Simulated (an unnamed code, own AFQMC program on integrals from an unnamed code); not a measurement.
# TiSiH3BrOF (quartet): AFQMC on the coupled-cluster ladder as a fragment species, def2-SVP

How near does AFQMC come to the top of the ladder for TiSiH3BrOF (quartet)?

The runs use the unnamed code, Gaussian basis, and an in-house AFQMC program on its integrals; all values are calculated; def2-SVP, frozen cores.

The runs, in order: CCSD(T) on UHF; PBE (unrestricted); r2SCAN (unrestricted); PBE0 (unrestricted); CCSD(T) on UHF; B3LYP (unrestricted); MP2 on UHF; PBE (unrestricted); r2SCAN (unrestricted); PBE0 (unrestricted); B3LYP (unrestricted); wB97M-V (unrestricted); B2PLYP (unrestricted); wB97M-V (unrestricted); B2PLYP (unrestricted); Phaseless AFQMC, CISD trial on UHF.

20 further runs of the same task are left out: 5 that didn't finish, 15 set aside as unsound or not needed.

## Step 1: What is computed

The geometry is a PBE0/def2-SVP stationary point (not a proven minimum). No spin-orbit coupling is included. The filled d shell of Br may be among the frozen orbitals whatever the setting's name suggests; the logs give the count.

8 atoms, charge 0, spin multiplicity 4.

Atoms are counted from 1 here; the program's logs count them from 0.

Bond lengths: Ti1–F2 1.786 Å, Ti1–Br3 2.610 Å, Ti1–O4 1.957 Å, O4–Si5 1.674 Å, Si5–H6 1.495 Å, Si5–H7 1.491 Å, Si5–H8 1.491 Å. Angles: F2–Ti1–Br3 147.9°, F2–Ti1–O4 146.4°, Br3–Ti1–O4 65.7°, Ti1–O4–Si5 178.3°, O4–Si5–H6 105.9°, O4–Si5–H7 110.8°, O4–Si5–H8 110.8°, H6–Si5–H7 109.7°, H6–Si5–H8 109.7°, H7–Si5–H8 109.9°.

## Step 2: CCSD(T) on UHF

Contents of in.yaml:

```yaml
crystal:
  periodic: [false, false, false]
  atoms:
    - {symbol: Ti, position_ang: [-0.635596, -0.573193, -1.993304]}
    - {symbol: F, position_ang: [-0.382464, -1.598816, -3.433816]}
    - {symbol: Br, position_ang: [-2.251240, 0.226291, -0.106120]}
    - {symbol: O, position_ang: [0.150069, 0.728056, -0.760047]}
    - {symbol: Si, position_ang: [0.867891, 1.825055, 0.280463]}
    - {symbol: H, position_ang: [2.261985, 2.018610, -0.224710]}
    - {symbol: H, position_ang: [0.907074, 1.287676, 1.670679]}
    - {symbol: H, position_ang: [0.141280, 3.126719, 0.259256]}
basis:
  gaussian: {orbitals: def2-SVP}
magnetization: {spin_polarized: true, initial_magnetization: 3}
correlation: {method: ccsd_t, electrons: outside_noble_gas, hamiltonian_folder: ham}
```

Started as:

```sh
> dft run in.yaml --threads 1 --pin off --events-out ev --progress --plain --max-ram 16896MiB --backend cuda --devices 0, --max-vram 18GiB
```

Log, cut to the lines that bear on the results:

```text
Functional definition: HF
  name "HF"
  cite "Fock, Z. Phys. 61, 126 (1930) doi:10.1007/BF01340294"
  parent pbe
[...]
1225 factors; integrals over basis functions are off by at most 1.2e-3 eV
[...]
mean field -105724.47742700 eV, -3885.3028828177 hartree, gradient 2.8e-6 eV, S^2 3.776210; 27 other end points of the search recorded, 0 dependent functions left out
determinant -105724.47742700 eV, -3885.3028828177 hartree, with singles and doubles -105743.12003133 eV, -3885.9879858902 hartree
determinant -105724.32708655 eV, -3885.2973579081 hartree, with singles and doubles -105742.96501340 eV, -3885.9822890864 hartree
determinant -105724.06624360 eV, -3885.2877721064 hartree, with singles and doubles -105742.47933049 eV, -3885.9644405687 hartree
determinant -105724.04642902 eV, -3885.2870439340 hartree, with singles and doubles -105742.63657564 eV, -3885.9702192213 hartree
determinant -105723.54470541 eV, -3885.2686059312 hartree, with singles and doubles -105741.96730751 eV, -3885.9456240714 hartree
determinant -105723.38939018 eV, -3885.2628982018 hartree, with singles and doubles -105741.88992293 eV, -3885.9427802405 hartree
determinant -105723.29976659 eV, -3885.2596045957 hartree, with singles and doubles -105741.73371089 eV, -3885.9370395539 hartree
determinant -105723.16106998 eV, -3885.2545075895 hartree, with singles and doubles -105741.64741314 eV, -3885.9338681701 hartree
[...]
determinant -105722.87022792 eV, -3885.2438193407 hartree, with singles and doubles -105741.14188038 eV, -3885.9152901836 hartree
determinant -105722.69672611 eV, -3885.2374432667 hartree, with singles and doubles -105741.19212790 eV, -3885.9171367462 hartree
determinant -105722.55536002 eV, -3885.2322481589 hartree, with singles and doubles -105741.03777047 eV, -3885.9114642151 hartree
determinant -105722.39707955 eV, -3885.2264314588 hartree, with singles and doubles -105740.83259178 eV, -3885.9039240374 hartree
determinant -105722.21787273 eV, -3885.2198457298 hartree, with singles and doubles -105740.47049059 eV, -3885.8906170642 hartree
determinant -105722.16208039 eV, -3885.2177953989 hartree, with singles and doubles -105740.43680726 eV, -3885.8893792245 hartree
determinant -105724.47742700 eV, -3885.3028828177 hartree, with singles and doubles -105743.13060994 eV, -3885.9883746470 hartree
determinant -105724.32708655 eV, -3885.2973579081 hartree, with singles and doubles -105742.96992965 eV, -3885.9824697552 hartree
determinant -105724.04642902 eV, -3885.2870439340 hartree, with singles and doubles -105742.64010801 eV, -3885.9703490335 hartree
30 core orbitals not correlated: weight in the atoms' cores, before any rotation towards them, 0.957 or more for the frozen orbitals, at most 0.038 for the correlated occupied ones
reference -105724.47742700 eV, -3885.3028828177 hartree; 17, 14 occupied and 77, 80 virtual orbitals, 1225 factors
second order -17.48217535 eV of doubles, -0.00000000 eV of singles
cycle   1  -18.65317672 eV  change    6.2e-6 eV  update   5.7e-6
perturbative correction -0.46843429 eV, -0.0172146425 hartree
Total energy: -105743.59903801 eV, -3886.0055890613 hartree
```

Run time: 25 s. Hardware: 1 × NVIDIA H100 80GB HBM3 with 1 thread of AMD EPYC 7R13 (Zen 3), shared host; peak host memory 4.2 GiB.

From the report: ⟨S²⟩ of the determinant 3.776 (pure quartet: 3.75); correlation -19.1216 eV; T1 0.023; largest double amplitude 0.04.

This run also writes the integrals to the folder ham.

## Step 3: PBE (unrestricted)

Changes to in.yaml since step 2:

```diff
@@ -14,2 +14,3 @@
 magnetization: {spin_polarized: true, initial_magnetization: 3}
-correlation: {method: ccsd_t, electrons: outside_noble_gas, hamiltonian_folder: ham}
+hamiltonian: {xc: {name: PBE}}
+output: {orbitals: {seedname: orbitals}}
```

Started as:

```sh
> dft run in.yaml --threads 1 --pin off --events-out ev --progress --plain --max-ram 5632MiB --backend cpu
```

Log, cut to the lines that bear on the results:

```text
Functional definition: PBE
  name "PBE"
  cite "Perdew, Burke & Ernzerhof, Phys. Rev. Lett. 77, 3865 (1996) doi:10.1103/PhysRevLett.77.3865"
  parent pbe
[...]
1386 factors; their error is unknown
[...]
mean field -105811.15157649 eV, -3888.4880990613 hartree, gradient 6.4e-6 eV, S^2 3.755214; 10 other end points of the search recorded, 0 dependent functions left out
reference -105811.15164979 eV, -3888.4881017551 hartree; 47, 44 occupied and 77, 80 virtual orbitals, 1386 factors
Total energy: -105811.15164979 eV, -3888.4881017551 hartree
```

It took 31 s on 1 thread of AMD EPYC 7R13 (Zen 3), shared host; peak memory 4.2 GiB.

From the report: ⟨S²⟩ of the determinant 3.755 (pure quartet: 3.75).

## Step 4: r2SCAN (unrestricted)

Changes to in.yaml since step 3:

```diff
@@ -14,3 +14,2 @@
 magnetization: {spin_polarized: true, initial_magnetization: 3}
-hamiltonian: {xc: {name: PBE}}
-output: {orbitals: {seedname: orbitals}}
+hamiltonian: {xc: {name: r2SCAN}}
```

Launched as before.

Log, cut to the lines that bear on the results:

```text
Functional definition: r2SCAN
  name "r2SCAN"
  cite "Furness, Kaplan, Ning, Perdew & Sun, J. Phys. Chem. Lett. 11, 8208 (2020) doi:10.1021/acs.jpclett.0c02405"
  cite "Furness, Kaplan, Ning, Perdew & Sun, J. Phys. Chem. Lett. 11, 9248 (2020) doi:10.1021/acs.jpclett.0c03077"
  parent r2scan
[...]
1386 factors; their error is unknown
[...]
mean field -105833.02907316 eV, -3889.2920822351 hartree, gradient 9.9e-6 eV, S^2 3.758810; 10 other end points of the search recorded, 0 dependent functions left out
reference -105833.02910998 eV, -3889.2920835881 hartree; 47, 44 occupied and 77, 80 virtual orbitals, 1386 factors
Total energy: -105833.02910998 eV, -3889.2920835881 hartree
```

It took 76 s on 1 thread of AMD EPYC 7R13 (Zen 3), shared host; peak memory 4.2 GiB.

From the report: ⟨S²⟩ of the determinant 3.759 (pure quartet: 3.75).

## Step 5: PBE0 (unrestricted)

Changes to in.yaml since step 4:

```diff
@@ -14,2 +14,3 @@
 magnetization: {spin_polarized: true, initial_magnetization: 3}
-hamiltonian: {xc: {name: r2SCAN}}
+hamiltonian: {xc: {name: PBE0}}
+output: {orbitals: {seedname: orbitals}}
```

Same command.

Log, cut to the lines that bear on the results:

```text
Functional definition: PBE0
  name "PBE0"
  cite "Adamo & Barone, J. Chem. Phys. 110, 6158 (1999) doi:10.1063/1.478522"
  cite "Perdew, Burke & Ernzerhof, Phys. Rev. Lett. 77, 3865 (1996) doi:10.1103/PhysRevLett.77.3865"
  parent pbe
[...]
1225 factors; integrals over basis functions are off by at most 1.2e-3 eV
[...]
mean field -105814.91610543 eV, -3888.6264429485 hartree, gradient 9.5e-6 eV, S^2 3.758304; 6 other end points of the search recorded, 0 dependent functions left out
reference -105814.91616000 eV, -3888.6264449538 hartree; 47, 44 occupied and 77, 80 virtual orbitals, 1225 factors
Total energy: -105814.91616000 eV, -3888.6264449538 hartree
```

It took 33 s on 1 thread of AMD EPYC 7R13 (Zen 3), shared host; peak memory 4.2 GiB.

From the report: ⟨S²⟩ of the determinant 3.758 (pure quartet: 3.75).

## Step 6: CCSD(T) on UHF

Changes to in.yaml since step 5:

```diff
@@ -12,5 +12,4 @@
 basis:
-  gaussian: {orbitals: def2-SVP}
+  gaussian: {orbitals: def2-TZVPP}
 magnetization: {spin_polarized: true, initial_magnetization: 3}
-hamiltonian: {xc: {name: PBE0}}
-output: {orbitals: {seedname: orbitals}}
+correlation: {method: ccsd_t, electrons: outside_noble_gas}
```

Started as:

```sh
> dft run in.yaml --threads 1 --pin off --events-out ev --progress --plain --max-ram 16896MiB --backend cuda --devices 0, --max-vram 18GiB
```

Log, cut to the lines that bear on the results:

```text
Functional definition: HF
  name "HF"
  cite "Fock, Z. Phys. 61, 126 (1930) doi:10.1007/BF01340294"
  parent pbe
[...]
1647 factors; integrals over basis functions are off by at most 7.3e-4 eV
[...]
mean field -105745.02539174 eV, -3886.0580065939 hartree, gradient 3.2e-6 eV, S^2 3.782401; 19 other end points of the search recorded, 0 dependent functions left out
determinant -105745.02539174 eV, -3886.0580065939 hartree, with singles and doubles -105769.25405602 eV, -3886.9483935833 hartree
determinant -105744.88142644 eV, -3886.0527159668 hartree, with singles and doubles -105769.07633449 eV, -3886.9418624376 hartree
determinant -105744.67660869 eV, -3886.0451890531 hartree, with singles and doubles -105768.56782875 eV, -3886.9231751963 hartree
determinant -105744.60578422 eV, -3886.0425863018 hartree, with singles and doubles -105768.60578427 eV, -3886.9245700359 hartree
[...]
determinant -105743.04418836 eV, -3885.9851987124 hartree, with singles and doubles -105767.09700524 eV, -3886.8691234292 hartree
determinant -105745.02539174 eV, -3886.0580065939 hartree, with singles and doubles -105769.16427430 eV, -3886.9450941662 hartree
determinant -105744.88142644 eV, -3886.0527159668 hartree, with singles and doubles -105769.00825046 eV, -3886.9393603958 hartree
determinant -105744.57999362 eV, -3886.0416385147 hartree, with singles and doubles -105768.68497019 eV, -3886.9274800650 hartree
30 core orbitals not correlated: weight in the atoms' cores, before any rotation towards them, 0.946 or more for the frozen orbitals, at most 0.049 for the correlated occupied ones
reference -105745.02539174 eV, -3886.0580065939 hartree; 17, 14 occupied and 211, 214 virtual orbitals, 1647 factors
second order -23.05402198 eV of doubles, -0.00000000 eV of singles
cycle   1  -24.13888133 eV  change    1.2e-6 eV  update   7.0e-6
perturbative correction -0.94485416 eV, -0.0347227498 hartree
Total energy: -105770.10912723 eV, -3886.9798168709 hartree
```

It took 2.4 min on 1 × NVIDIA H100 80GB HBM3 with 1 thread of AMD EPYC 7R13 (Zen 3), shared host; peak host memory 4.2 GiB.

From the report: ⟨S²⟩ of the determinant 3.782 (pure quartet: 3.75); correlation -25.0837 eV; T1 0.022; largest double amplitude 0.02.

## Step 7: B3LYP (unrestricted)

Changes to in.yaml since step 6:

```diff
@@ -12,4 +12,4 @@
 basis:
-  gaussian: {orbitals: def2-TZVPP}
+  gaussian: {orbitals: def2-SVP}
 magnetization: {spin_polarized: true, initial_magnetization: 3}
-correlation: {method: ccsd_t, electrons: outside_noble_gas}
+hamiltonian: {xc: {name: B3LYP}}
```

Started as:

```sh
> dft run in.yaml --threads 1 --pin off --events-out ev --progress --plain --max-ram 5632MiB --backend cpu
```

Log, cut to the lines that bear on the results:

```text
Functional definition: B3LYP
  name "B3LYP"
  cite "Stephens, Devlin, Chabalowski & Frisch, J. Phys. Chem. 98, 11623 (1994) doi:10.1021/j100096a001"
  cite "Becke, Phys. Rev. A 38, 3098 (1988) doi:10.1103/PhysRevA.38.3098"
  cite "Lee, Yang & Parr, Phys. Rev. B 37, 785 (1988) doi:10.1103/PhysRevB.37.785"
  cite "Vosko, Wilk & Nusair, Can. J. Phys. 58, 1200 (1980) doi:10.1139/p80-159"
[...]
1225 factors; integrals over basis functions are off by at most 1.2e-3 eV
[...]
mean field -105838.50670947 eV, -3889.4933816564 hartree, gradient 8.1e-6 eV, S^2 3.756567; 6 other end points of the search recorded, 0 dependent functions left out
reference -105838.50704201 eV, -3889.4933938772 hartree; 47, 44 occupied and 77, 80 virtual orbitals, 1225 factors
Total energy: -105838.50704201 eV, -3889.4933938772 hartree
```

It took 35 s on 1 thread of AMD EPYC 7R13 (Zen 3), shared host; peak memory 4.2 GiB.

From the report: ⟨S²⟩ of the determinant 3.757 (pure quartet: 3.75).

## Step 8: MP2 on UHF

Changes to in.yaml since step 7:

```diff
@@ -12,4 +12,4 @@
 basis:
-  gaussian: {orbitals: def2-SVP}
+  gaussian: {orbitals: "def2-QZVPP.json"}
 magnetization: {spin_polarized: true, initial_magnetization: 3}
-hamiltonian: {xc: {name: B3LYP}}
+correlation: {method: mp2, electrons: outside_noble_gas}
```

Started as:

```sh
> dft run in.yaml --threads 1 --pin off --events-out ev --progress --plain --max-ram 16896MiB --backend cuda --devices 0, --max-vram 18GiB
```

Log, cut to the lines that bear on the results:

```text
Functional definition: HF
  name "HF"
  cite "Fock, Z. Phys. 61, 126 (1930) doi:10.1007/BF01340294"
  parent pbe
[...]
2861 factors; integrals over basis functions are off by at most 8.3e-4 eV
[...]
mean field -105747.27651001 eV, -3886.1407336645 hartree, gradient 5.1e-6 eV, S^2 3.782346; 10 other end points of the search recorded, 0 dependent functions left out
30 core orbitals not correlated: weight in the atoms' cores, before any rotation towards them, 0.945 or more for the frozen orbitals, at most 0.050 for the correlated occupied ones
reference -105747.27651001 eV, -3886.1407336645 hartree; 17, 14 occupied and 409, 412 virtual orbitals, 2861 factors
second order -25.08564236 eV of doubles, -0.00000000 eV of singles
Total energy: -105772.36215237 eV, -3887.0626140175 hartree
```

Run time: 34 s. Hardware: 1 × NVIDIA H100 80GB HBM3 with 1 thread of AMD EPYC 7R13 (Zen 3), shared host; peak host memory 4.2 GiB.

From the report: ⟨S²⟩ of the determinant 3.782 (pure quartet: 3.75).

## Step 9: PBE (unrestricted)

Changes to in.yaml since step 8:

```diff
@@ -12,4 +12,5 @@
 basis:
-  gaussian: {orbitals: "def2-QZVPP.json"}
+  gaussian: {orbitals: def2-TZVP}
 magnetization: {spin_polarized: true, initial_magnetization: 3}
-correlation: {method: mp2, electrons: outside_noble_gas}
+hamiltonian: {xc: {name: PBE}}
+output: {orbitals: {seedname: orbitals}}
```

Same command.

Log, cut to the lines that bear on the results:

```text
Functional definition: PBE
  name "PBE"
  cite "Perdew, Burke & Ernzerhof, Phys. Rev. Lett. 77, 3865 (1996) doi:10.1103/PhysRevLett.77.3865"
  parent pbe
[...]
1480 factors; their error is unknown
[...]
mean field -105831.56467869 eV, -3889.2382667310 hartree, gradient 2.3e-6 eV, S^2 3.755438; 10 other end points of the search recorded, 0 dependent functions left out
reference -105831.56474184 eV, -3889.2382690516 hartree; 47, 44 occupied and 163, 166 virtual orbitals, 1480 factors
Total energy: -105831.56474184 eV, -3889.2382690516 hartree
```

Wall time 14 s (1 × NVIDIA H100 80GB HBM3 with 1 thread of AMD EPYC 7R13 (Zen 3), shared host); peak host memory 4.2 GiB.

From the report: ⟨S²⟩ of the determinant 3.755 (pure quartet: 3.75).

## Step 10: r2SCAN (unrestricted)

Changes to in.yaml since step 9:

```diff
@@ -14,3 +14,2 @@
 magnetization: {spin_polarized: true, initial_magnetization: 3}
-hamiltonian: {xc: {name: PBE}}
-output: {orbitals: {seedname: orbitals}}
+hamiltonian: {xc: {name: r2SCAN}}
```

The command is unchanged.

Log, cut to the lines that bear on the results:

```text
Functional definition: r2SCAN
  name "r2SCAN"
  cite "Furness, Kaplan, Ning, Perdew & Sun, J. Phys. Chem. Lett. 11, 8208 (2020) doi:10.1021/acs.jpclett.0c02405"
  cite "Furness, Kaplan, Ning, Perdew & Sun, J. Phys. Chem. Lett. 11, 9248 (2020) doi:10.1021/acs.jpclett.0c03077"
  parent r2scan
[...]
1480 factors; their error is unknown
[...]
mean field -105853.10223336 eV, -3890.0297572665 hartree, gradient 4.8e-6 eV, S^2 3.759718; 10 other end points of the search recorded, 0 dependent functions left out
reference -105853.10225855 eV, -3890.0297581920 hartree; 47, 44 occupied and 163, 166 virtual orbitals, 1480 factors
Total energy: -105853.10225855 eV, -3890.0297581920 hartree
```

Wall time 14 s (1 × NVIDIA H100 80GB HBM3 with 1 thread of AMD EPYC 7R13 (Zen 3), shared host); peak host memory 4.2 GiB.

From the report: ⟨S²⟩ of the determinant 3.760 (pure quartet: 3.75).

## Step 11: PBE0 (unrestricted)

Changes to in.yaml since step 10:

```diff
@@ -14,2 +14,3 @@
 magnetization: {spin_polarized: true, initial_magnetization: 3}
-hamiltonian: {xc: {name: r2SCAN}}
+hamiltonian: {xc: {name: PBE0}}
+output: {orbitals: {seedname: orbitals}}
```

Launched as before.

Log, cut to the lines that bear on the results:

```text
Functional definition: PBE0
  name "PBE0"
  cite "Adamo & Barone, J. Chem. Phys. 110, 6158 (1999) doi:10.1063/1.478522"
  cite "Perdew, Burke & Ernzerhof, Phys. Rev. Lett. 77, 3865 (1996) doi:10.1103/PhysRevLett.77.3865"
  parent pbe
[...]
1586 factors; their error is unknown
[...]
mean field -105835.19030320 eV, -3889.3715059740 hartree, gradient 7.2e-6 eV, S^2 3.759249; 6 other end points of the search recorded, 0 dependent functions left out
reference -105835.19034940 eV, -3889.3715076717 hartree; 47, 44 occupied and 163, 166 virtual orbitals, 1586 factors
Total energy: -105835.19034940 eV, -3889.3715076717 hartree
```

Wall time 11 s (1 × NVIDIA H100 80GB HBM3 with 1 thread of AMD EPYC 7R13 (Zen 3), shared host); peak host memory 4.2 GiB.

From the report: ⟨S²⟩ of the determinant 3.759 (pure quartet: 3.75).

## Step 12: B3LYP (unrestricted)

Changes to in.yaml since step 11:

```diff
@@ -14,3 +14,2 @@
 magnetization: {spin_polarized: true, initial_magnetization: 3}
-hamiltonian: {xc: {name: PBE0}}
-output: {orbitals: {seedname: orbitals}}
+hamiltonian: {xc: {name: B3LYP}}
```

Same command.

Log, cut to the lines that bear on the results:

```text
Functional definition: B3LYP
  name "B3LYP"
  cite "Stephens, Devlin, Chabalowski & Frisch, J. Phys. Chem. 98, 11623 (1994) doi:10.1021/j100096a001"
  cite "Becke, Phys. Rev. A 38, 3098 (1988) doi:10.1103/PhysRevA.38.3098"
  cite "Lee, Yang & Parr, Phys. Rev. B 37, 785 (1988) doi:10.1103/PhysRevB.37.785"
  cite "Vosko, Wilk & Nusair, Can. J. Phys. 58, 1200 (1980) doi:10.1139/p80-159"
[...]
1576 factors; their error is unknown
[...]
mean field -105858.99863899 eV, -3890.2464461765 hartree, gradient 9.9e-6 eV, S^2 3.757297; 6 other end points of the search recorded, 0 dependent functions left out
reference -105858.99894898 eV, -3890.2464575684 hartree; 47, 44 occupied and 163, 166 virtual orbitals, 1576 factors
Total energy: -105858.99894898 eV, -3890.2464575684 hartree
```

Wall time 6 s (1 × NVIDIA H100 80GB HBM3 with 1 thread of AMD EPYC 7R13 (Zen 3), shared host); peak host memory 4.2 GiB.

From the report: ⟨S²⟩ of the determinant 3.757 (pure quartet: 3.75).

## Step 13: wB97M-V (unrestricted)

Changes to in.yaml since step 12:

```diff
@@ -14,2 +14,3 @@
 magnetization: {spin_polarized: true, initial_magnetization: 3}
-hamiltonian: {xc: {name: B3LYP}}
+hamiltonian: {xc: {name: wB97M-V}}
+output: {orbitals: {seedname: orbitals}}
```

Same command.

Log, cut to the lines that bear on the results:

```text
Functional definition: wB97M-V
  name "wB97M-V"
  cite "Mardirossian & Head-Gordon, J. Chem. Phys. 144, 214110 (2016) doi:10.1063/1.4952647"
  cite "Becke, J. Chem. Phys. 107, 8554 (1997) doi:10.1063/1.475007"
  cite "Vydrov & Van Voorhis, J. Chem. Phys. 133, 244103 (2010) doi:10.1063/1.3521275"
  # Of w^i u^j: cxij and so on, Table III.
[...]
  gx(w, u) = 1 - cx + cx01*u + cx10*w
  gss(w, u) = css00 + css04*u^4 + css10*w + css20*w^2 + css43*w^4*u^3
  gos(w, u) = cos00 + cos10*w + (cos20 + cos21*u)*w^2 + (cos60 + cos61*u)*w^6
[...]
      + integral(e_c_pw_mod_opposite_spin*gos(b97_w_opposite, b97_u_opposite)) + vv10(b, c)
1550 factors; their error is unknown
310 factors; integrals over basis functions are off by at most 2.9e-5 eV
[...]
mean field -105849.45610489 eV, -3889.8957645165 hartree, gradient 8.1e-6 eV, S^2 3.757754; 6 other end points of the search recorded, 0 dependent functions left out
reference -105849.45617233 eV, -3889.8957669948 hartree; 47, 44 occupied and 163, 166 virtual orbitals, 1550 factors
Total energy: -105849.45617233 eV, -3889.8957669948 hartree
```

Run time: 13 s. Hardware: 1 × NVIDIA H100 80GB HBM3 with 1 thread of AMD EPYC 7R13 (Zen 3), shared host; peak host memory 4.2 GiB.

From the report: ⟨S²⟩ of the determinant 3.758 (pure quartet: 3.75).

(Part 1 of 2 ends here.)
